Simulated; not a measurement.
# AlCo: one candidate structure

Where does AlCo go from the start given, structure listed in a database for this formula (Pm-3m, No. 221)?

Program: an electronic-structure code. Level of theory: DFT PBE, scalar-relativistic, plane waves, PAW. These are calculated values, not measurements.

### 1 Starting point

It takes space group Pm-3m (No. 221, cubic). The conventional cell has a = 2.819 Å, b = 2.819 Å, c = 2.819 Å, α = 90.00°, β = 90.00°, γ = 90.00°. Around Al (site symmetry m-3m) lie 8 Co at 2.44 Å. Co (site symmetry m-3m) has 8 Al at 2.44 Å as nearest neighbours.

Structure file:

```xyz
2
Lattice="2.8194 0.0000 0.0000 0.0000 2.8194 0.0000 0.0000 0.0000 2.8194" Properties=species:S:1:pos:R:3 pbc="T T T"
Al    0.0000    0.0000    0.0000
Co    1.4097    1.4097    1.4097
```

### 2 Quick check of gap, pressure and forces

Input file input.yaml:

```yaml
crystal:
  lattice:
    - [2.81940321, 0.0, 0.0]
    - [0.0, 2.81940321, 0.0]
    - [0.0, 0.0, 2.81940321]
  atoms:
    - { symbol: Al, position: [0.0, 0.0, 0.0] }
    - { symbol: Co, position: [0.5, 0.5, 0.5], spin: 3.0 }
basis:
  ecutwfc: 420
kpoints:
  mp_grid: { grid: [6, 6, 6] }
hamiltonian:
  xc: pbe
scf:
  occupations: { method: gaussian, width: 0.1 }
  lower_state_search: "off"
output:
  forces: true
  stress: true
  eigenvalues: true
  populations: true
magnetization:
  spin_polarized: true
```

The run is started by

```console
$ dft run input.yaml --threads 1 --pin off --max-ram 2560MiB --backend cpu --events-out ev --progress --plain --runs-dir out
```

The program printed, shortened:

```text
[...]
SCF converged after 40 iterations
Magnetization: 0.0687 μB (10.0344 up, 9.9656 down)
Absolute magnetization: 0.0931 μB (∫|ρ↑−ρ↓|, with the PAW one-centre terms)
Spin contamination: 0.0004 ħ² per cell (⟨S²⟩ above its minimum at these occupations)
Per-site moments (μB) at R_I (Å): [(-0.0033214891758156077, 1.0071908563906993), (0.08044315199369312, 1.0071908563906993)]
Free energy (F): -5664.818402 eV
[...]
E sigma→0 (E₀):  -5664.815463 eV
Entropy (-TS):   -0.005877 eV (-2.939 meV/atom)
Fermi energy:    15.126851 eV
[...]
--- Forces (eV/Å), atoms counted from 1 ---
  atom   1  Al    -0.00000000     0.00000000     0.00000000
  atom   2  Co     0.00000000     0.00000000    -0.00000000
[...]
--- Stress (GPa, compression-positive) ---
        6.996897       0.000000       0.000000
        0.000000       6.996897       0.000000
       -0.000000       0.000000       6.996897
  P = ⅓ Tr σ = 6.9969 GPa (69.969 kbar)
--- Band table (eV; the first three rows and the last of 40) ---
  k-point 0 ↑: bands = ["-79.7449", "-43.0386", "-43.0386", "-43.0386", "3.7350", "11.9028", "11.9028", "14.1813", "14.1813", "14.1813", "21.1605", "21.1605", "21.1605", "23.8746", "23.8746", "30.8030"]
[...]
--- Löwdin populations: 2 sites ---
  site symbol       q [e]    m [muB]
     0     Al      3.1887    -0.0062
     1     Co     16.6356     0.0784
  spilling = 0.008784 (of n_electrons = 20.000000)
```

Wall time 12 s (1 thread of Intel Xeon Platinum 8259CL at 2.50GHz (Skylake/Cascade Lake), shared host); peak memory 0.35 GiB.

Site by site:

```csv
atom,moment in the atom's sphere (μB),Löwdin electrons
Al1,0.00,3.19
Co2,0.08,16.64
```

The Löwdin counts miss 0.18 of the 20 electrons, which the atomic orbitals do not span, so they are no charges.

The probe gives pressure 7.0 GPa, largest force 0.00 eV/Å, gap on this mesh none (metal). With stress or forces this large, a rough relaxation on a coarse mesh goes ahead of the careful one.

[end of part 1 of 3]
